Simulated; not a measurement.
# TaF3: one atom moved over a plane, part 2 of 2

Aim: for TaF3, map the energy of atom 1 (Ta) over a plane.

DFT PBE, scalar-relativistic, plane waves, PAW. The steps go on from the part before.

### 6 p = -0.200, q = -0.100

Input file input.yaml:

```yaml
crystal:
  lattice:
    - [3.9012, 0.0, 0.0]
    - [0.0, 3.9012, 0.0]
    - [0.0, 0.0, 3.9012]
  atoms:
    - { symbol: Ta, position: [-0.051266277, 0.0, -0.0256331385] }
    - { symbol: F, position: [0.5, 0.0, 0.0] }
    - { symbol: F, position: [0.0, 0.5, 0.0] }
    - { symbol: F, position: [0.0, 0.0, 0.5] }
basis:
  ecutwfc: 420
kpoints:
  mp_grid: { grid: [12, 12, 12] }
hamiltonian:
  xc: pbe
scf:
  occupations: { method: gaussian, width: 0.15 }
output:
  forces: true
  stress: true
  eigenvalues: true
```

Command:

```console
> dft run input.yaml --threads 1 --pin off --max-ram 2560MiB --backend cpu --events-out ev --progress --plain --runs-dir out
```

The program printed:

```text
Warning: RAYON_NUM_THREADS=1 ignored (pool sized by the plan → 1); use --threads N
Engine: dft, aarch64-unknown-linux-gnu
Pseudopotentials: kind: paw
Pseudopotential: Ta, paw, valence charge 13, recommended cutoff 420 eV (normal), Ta.paw
Pseudopotential: F, paw, valence charge 7, recommended cutoff 420 eV (normal), F.paw
Functional definition: PBE
  parameter kappa = 0.804
  parameter beta = 0.06672455060314922
  exchange = pbe_x(kappa = kappa, mu = beta*pi^2/3)
  correlation = pbe_c(beta = beta)
Crystal: 4 atoms, lattice volume = 59.374 Å³
Basis set: ecut = 420 eV, 1189 PW (Γ), exchange–correlation on 54×54×54 points (8 copies of the dense FFT grid, shifted against one another)
Bands: 21, of which v1, the nominal top of the filled ones, is band 17 counted from 1 (16 counted from 0)
Symmetry: 2 space group operations
Space group: Pm (ITA 6), of the structure as read, at distance tolerance 3.9e-5 Å
k-points: 518 of 1728 (time reversal used)
Non-local potential: Ta, projectors of the file, l = 0: 3, l = 1: 2, l = 2: 2, l = 3: 1
Non-local potential: F, projectors of the file, l = 0: 2, l = 1: 2, l = 2: 1
PAW form: soft (Blöchl's): semilocal exchange-correlation on the pseudo side does not see the compensation charge
PAW one-centre angular grid: Ta, 590 points (default); XC on 64 Gauss nodes
PAW one-centre angular grid: F, 110 points (default); XC on 64 Gauss nodes
Initial density: superposition of atomic densities (neutral atoms: chi_scale 0, normalization atom), corrected by the library's trained network
Initial wavefunctions: pseudopotential atomic-orbital guess
Functional: x = pbe(κ = 0.804, μ = 0.2195149727645171), c = pbe(β = 0.06672455060314922)
SCF iter   1: F=—  HF=-12356.784127 eV  |F-HF|=—  |Δ(HF+E_count)|=         —  Δρ=4.75e-3  dr2=9.23e-3  ethr=1.77e-3  ⟨swp⟩=5.1  Hψ=51104  notcnv=0
preconditioner: auto → LDOS  [metal: Δε(μ)=0.001 eV  Ē_g=11.207 eV  σ=0.150 eV  W_gap=0.00  n_scr=18 (ndim 8)  ℏωp=21.6 eV  f_vac=0.258  D(μ)=2.95/eV (n_scr^D=26)  β→1.0]
SCF iter   2: F=—  HF=-12356.785166 eV  |F-HF|=—  |Δ(HF+E_count)|=   1.04e-3  Δρ=2.19e-3  dr2=1.79e-3  ethr=2.71e-5  ⟨swp⟩=2.0  Hψ=25065  notcnv=0  defer=7
SCF iter   3: F=—  HF=-12356.784855 eV  |F-HF|=—  |Δ(HF+E_count)|=   3.11e-4  Δρ=4.80e-4  dr2=1.71e-4  ethr=5.27e-6  ⟨swp⟩=2.0  Hψ=19139  notcnv=0  defer=7
SCF iter   4: F=—  HF=-12356.784884 eV  |F-HF|=—  |Δ(HF+E_count)|=   2.82e-5  Δρ=1.52e-4  dr2=1.20e-5  ethr=5.03e-7  ⟨swp⟩=2.0  Hψ=18471  notcnv=0  defer=7
SCF iter   5: F=—  HF=-12356.784888 eV  |F-HF|=—  |Δ(HF+E_count)|=   4.40e-6  Δρ=5.78e-5  dr2=6.34e-7  ethr=3.54e-8  ⟨swp⟩=2.0  Hψ=19702  notcnv=0  defer=7
SCF iter   6: F=-12356.784889 eV  HF=-12356.784889 eV  |F-HF|=3.44e-8  |Δ(HF+E_count)|=   6.12e-7  Δρ=1.00e-5  dr2=3.87e-8  ethr=2.94e-10  ⟨swp⟩=7.0  Hψ=51026  notcnv=0
SCF 1 converged in 6 iterations: F = -12356.784889 eV  dr2 = 3.87e-8
SCF converged after 6 iterations
Free energy (F): -12356.784889 eV
Harris-Foulkes:  -12356.784889 eV  (|F-HF|=3.44e-8)
Internal energy: -12356.751213 eV  (E = F + TS)
E sigma→0 (E₀):  -12356.768051 eV
Entropy (-TS):   -0.033676 eV (-8.419 meV/atom)
Fermi energy:    10.391961 eV
--- Per-component energies (eV) ---
  E_band       = -372.528760
  E_kinetic    = 1000.352237
  E_local      = -3365.281134  (includes V_loc(G=0)·N_el)
  E_nonlocal   = 238.506525
  E_hartree    = 1290.120509
  E_xc         = -458.257720
  E_vxc        = -511.357006  (∫ρ·V_xc dr)
  E_paw        = -9001.789508  (= ΣΔE_a)
  E_vpaw       = -315.001788  (= ΣTr[D̂ρ^β])
  E_aug_tail   = 0.006329  (compensation charges beyond the density's cutoff)
  E_ewald      = -2060.408450
  E_smearing   = -0.033676  (= −TS)
  E_closure    = 0.000000  (closes the sum)
  Σ components = -12356.784889   (vs F -12356.784889, Δ=0.00e0)
--- Forces (eV/Å), atoms counted from 1 ---
  atom   1  Ta     8.62253402     0.00000000     3.55017430
  atom   2  F     -7.95289242     0.00000000     0.06530551
  atom   3  F     -0.40107736     0.00000000    -0.22309195
  atom   4  F     -0.26851111     0.00000000    -3.39231994
  max |Σ_I F_I| component: 6.79e-5 eV/Å
--- Stress (GPa, compression-positive) ---
       42.305050       0.000000      -4.934757
        0.000000      25.542200       0.000000
       -4.934759       0.000000      29.316511
  P = ⅓ Tr σ = 32.3879 GPa (323.879 kbar)
--- Band table (eV; the first three rows and the last of 518) ---
  k-point 0: bands = ["-59.8956", "-27.3114", "-26.7964", "-26.6778", "-18.9170", "-18.4633", "-18.3559", "-0.0282", "-0.0160", "-0.0083", "0.3829", "0.4477", "0.6800", "0.9948", "1.0071", "1.1442", "9.1846", "9.5323", "9.5680", "9.7141", "12.9273"]
  k-point 1: bands = ["-59.8955", "-27.3121", "-26.8205", "-26.6774", "-18.9003", "-18.4250", "-18.3362", "-0.1292", "-0.0313", "-0.0068", "0.2702", "0.4442", "0.7128", "0.9696", "0.9902", "1.1031", "9.2680", "9.5878", "9.5949", "9.7958", "13.0261"]
  k-point 2: bands = ["-59.8952", "-27.3144", "-26.8847", "-26.6763", "-18.8692", "-18.3882", "-18.1989", "-0.5354", "-0.0575", "-0.0026", "0.1621", "0.4306", "0.7152", "0.8734", "0.9559", "1.0272", "9.4428", "9.6947", "9.7780", "10.0558", "13.1017"]
  k-point 517: bands = ["-59.8911", "-27.6376", "-27.1341", "-27.0158", "-17.6060", "-17.3674", "-17.2912", "-2.5892", "-2.2036", "-2.0665", "-1.3228", "-1.2880", "-0.9654", "1.3737", "1.4923", "1.7538", "11.5844", "11.9599", "12.0443", "14.1458", "16.0536"]
```

Run time: 69 s. Hardware: 1 thread of Arm Neoverse V1, shared host; peak memory 0.79 GiB.

### 7 At p = -0.100, q = 0.000

input.yaml: that of step 6 with these lines changed.

```diff
@@ -6,3 +6,3 @@
   atoms:
-    - { symbol: Ta, position: [-0.051266277, 0.0, -0.0256331385] }
+    - { symbol: Ta, position: [-0.0256331385, 0.0, 0.0] }
     - { symbol: F, position: [0.5, 0.0, 0.0] }
```

Command:

```console
> dft run input.yaml --threads 1 --pin off --max-ram 2560MiB --backend cpu --events-out ev --progress --plain --runs-dir out
```

The program printed:

```text
[... 31 lines left out ...]
SCF 1 converged in 6 iterations: F = -12357.608396 eV  dr2 = 4.57e-8
SCF converged after 6 iterations
Free energy (F): -12357.608396 eV
Harris-Foulkes:  -12357.608396 eV  (|F-HF|=2.75e-8)
Internal energy: -12357.577582 eV  (E = F + TS)
E sigma→0 (E₀):  -12357.592989 eV
Entropy (-TS):   -0.030814 eV (-7.703 meV/atom)
Fermi energy:    10.287125 eV
--- Per-component energies (eV) ---
  E_band       = -371.206660
  E_kinetic    = 998.807455
  E_local      = -3355.259813  (includes V_loc(G=0)·N_el)
  E_nonlocal   = 237.762846
  E_hartree    = 1286.574100
  E_xc         = -458.115386
  E_vxc        = -511.187878  (∫ρ·V_xc dr)
  E_paw        = -9001.332891  (= ΣΔE_a)
  E_vpaw       = -314.482710  (= ΣTr[D̂ρ^β])
  E_aug_tail   = 0.006175  (compensation charges beyond the density's cutoff)
  E_ewald      = -2066.020068
  E_smearing   = -0.030814  (= −TS)
  E_closure    = 0.000000  (closes the sum)
  Σ components = -12357.608396   (vs F -12357.608396, Δ=0.00e0)
--- Forces (eV/Å), atoms counted from 1 ---
  atom   1  Ta     4.15898167    -0.00000000     0.00000000
  atom   2  F     -3.63365254     0.00000000     0.00000000
  atom   3  F     -0.26276162     0.00000000     0.00000000
  atom   4  F     -0.26276162    -0.00000000     0.00000000
  max |Σ_I F_I| component: 1.94e-4 eV/Å
--- Stress (GPa, compression-positive) ---
       29.554793       0.000000       0.000000
        0.000000      25.570642       0.000000
        0.000000       0.000000      25.570642
  P = ⅓ Tr σ = 26.8987 GPa (268.987 kbar)
--- Band table (eV; the first three rows and the last of 196) ---
  k-point 0: bands = ["-59.8887", "-26.8912", "-26.7440", "-26.7440", "-18.8659", "-18.5539", "-18.5127", "0.0521", "0.0547", "0.0547", "0.8302", "0.8302", "0.9447", "0.9876", "1.0446", "1.0446", "9.0349", "9.1485", "9.1485", "9.7209", "12.8882"]
  k-point 1: bands = ["-59.8886", "-26.8909", "-26.7711", "-26.7436", "-18.8451", "-18.5445", "-18.4631", "-0.0593", "0.0553", "0.0581", "0.7263", "0.8263", "0.9402", "0.9718", "0.9939", "1.0016", "9.1227", "9.1715", "9.2352", "9.8311", "12.9447"]
  k-point 2: bands = ["-59.8884", "-26.8905", "-26.8429", "-26.7425", "-18.8118", "-18.5396", "-18.2813", "-0.4592", "0.0639", "0.0682", "0.5303", "0.7937", "0.8588", "0.9080", "0.9162", "0.9663", "9.1628", "9.4333", "9.4868", "10.1339", "12.9706"]
  k-point 195: bands = ["-59.8842", "-27.2499", "-27.1049", "-27.1049", "-17.4582", "-17.3749", "-17.3749", "-2.4681", "-2.3456", "-2.3261", "-1.1660", "-1.1660", "-1.0773", "1.5765", "1.5765", "1.6756", "11.9363", "12.0141", "12.0141", "13.9671", "16.9422"]
```

It took 25 s on 1 thread of Arm Neoverse V1, shared host; peak memory 0.48 GiB.

### 8 p = -0.100, q = -0.100

input.yaml: that of step 7 with these lines changed.

```diff
@@ -6,3 +6,3 @@
   atoms:
-    - { symbol: Ta, position: [-0.0256331385, 0.0, 0.0] }
+    - { symbol: Ta, position: [-0.0256331385, 0.0, -0.0256331385] }
     - { symbol: F, position: [0.5, 0.0, 0.0] }
```

Command:

```console
> dft run input.yaml --threads 1 --pin off --max-ram 2560MiB --backend cpu --events-out ev --progress --plain --runs-dir out
```

The program printed:

```text
[... 31 lines left out ...]
SCF 1 converged in 6 iterations: F = -12357.409830 eV  dr2 = 6.10e-8
SCF converged after 6 iterations
Free energy (F): -12357.409830 eV
Harris-Foulkes:  -12357.409830 eV  (|F-HF|=7.35e-9)
Internal energy: -12357.379078 eV  (E = F + TS)
E sigma→0 (E₀):  -12357.394454 eV
Entropy (-TS):   -0.030752 eV (-7.688 meV/atom)
Fermi energy:    10.314866 eV
--- Per-component energies (eV) ---
  E_band       = -371.527179
  E_kinetic    = 999.189850
  E_local      = -3357.680610  (includes V_loc(G=0)·N_el)
  E_nonlocal   = 237.933841
  E_hartree    = 1287.428939
  E_xc         = -458.152999
  E_vxc        = -511.232998  (∫ρ·V_xc dr)
  E_paw        = -9001.438097  (= ΣΔE_a)
  E_vpaw       = -314.601391  (= ΣTr[D̂ρ^β])
  E_aug_tail   = 0.006337  (compensation charges beyond the density's cutoff)
  E_ewald      = -2064.666339
  E_smearing   = -0.030752  (= −TS)
  E_closure    = 0.000000  (closes the sum)
  Σ components = -12357.409830   (vs F -12357.409830, Δ=0.00e0)
--- Forces (eV/Å), atoms counted from 1 ---
  atom   1  Ta     4.01680302     0.00000000     4.01680302
  atom   2  F     -3.57312627     0.00000000    -0.19121977
  atom   3  F     -0.25248167     0.00000000    -0.25248167
  atom   4  F     -0.19121977     0.00000000    -3.57312627
  max |Σ_I F_I| component: 2.47e-5 eV/Å
--- Stress (GPa, compression-positive) ---
       29.530382       0.000000      -2.332056
        0.000000      25.617734       0.000000
       -2.332056       0.000000      29.530382
  P = ⅓ Tr σ = 28.2262 GPa (282.262 kbar)
--- Band table (eV; the first three rows and the last of 301) ---
  k-point 0: bands = ["-59.8897", "-26.9214", "-26.8236", "-26.7273", "-18.8648", "-18.5399", "-18.4852", "0.0399", "0.0524", "0.0539", "0.7684", "0.8342", "0.8358", "0.9179", "0.9885", "1.0308", "9.1088", "9.2220", "9.2736", "9.6967", "12.9234"]
  k-point 1: bands = ["-59.8896", "-26.9364", "-26.8348", "-26.7269", "-18.8332", "-18.5098", "-18.4679", "-0.0924", "0.0470", "0.0503", "0.6718", "0.8009", "0.8304", "0.9129", "0.9626", "1.0189", "9.1420", "9.2962", "9.3571", "9.8052", "12.9462"]
  k-point 2: bands = ["-59.8893", "-26.9906", "-26.8507", "-26.7258", "-18.7811", "-18.4946", "-18.3176", "-0.5315", "0.0348", "0.0427", "0.5258", "0.7048", "0.7383", "0.9088", "0.9183", "1.0172", "9.1743", "9.5574", "9.6007", "10.1044", "12.9722"]
  k-point 300: bands = ["-59.8852", "-27.2724", "-27.1786", "-27.0823", "-17.4605", "-17.4156", "-17.3536", "-2.4046", "-2.3958", "-2.2677", "-1.1963", "-1.1478", "-1.0883", "1.5173", "1.6197", "1.6237", "11.8196", "11.9973", "12.0416", "14.0178", "16.7340"]
```

Run time: 38 s. Hardware: 1 thread of Arm Neoverse V1, shared host; peak memory 0.58 GiB.

### 9 The scan collected

Energy above the undisturbed cell in eV/cell; points alike by symmetry are filled in, and a dash was not computed:

```csv
p \ q,-0.200,-0.100,0.000,0.100,0.200
-0.200,1.578,1.029,0.853,1.029,1.578
-0.100,1.029,0.404,0.206,0.404,1.029
0.000,0.853,0.206,0.000,0.206,0.853
0.100,1.029,0.404,0.206,0.404,1.029
0.200,1.578,1.029,0.853,1.029,1.578
```

Pressure in GPa:

```
 p \ q  -0.200  -0.100  0.000  0.100  0.200
-0.200    36.1    32.4   31.2   32.4   36.1
-0.100    32.4    28.2   26.9   28.2   32.4
 0.000    31.2    26.9   25.5   26.9   31.2
 0.100    32.4    28.2   26.9   28.2   32.4
 0.200    36.1    32.4   31.2   32.4   36.1
```

### 10 Results

This closing draws on all 2 parts.

| quantity | value |
| --- | --- |
| highest point | 1.578 eV/cell at (p, q) = (-0.200, -0.200) |
| lowest point away from the origin | 0.206 eV/cell at (-0.100, 0.000) |

What this shows: The undisturbed cell is the lowest computed point. Spin-orbit coupling is left out for Ta.
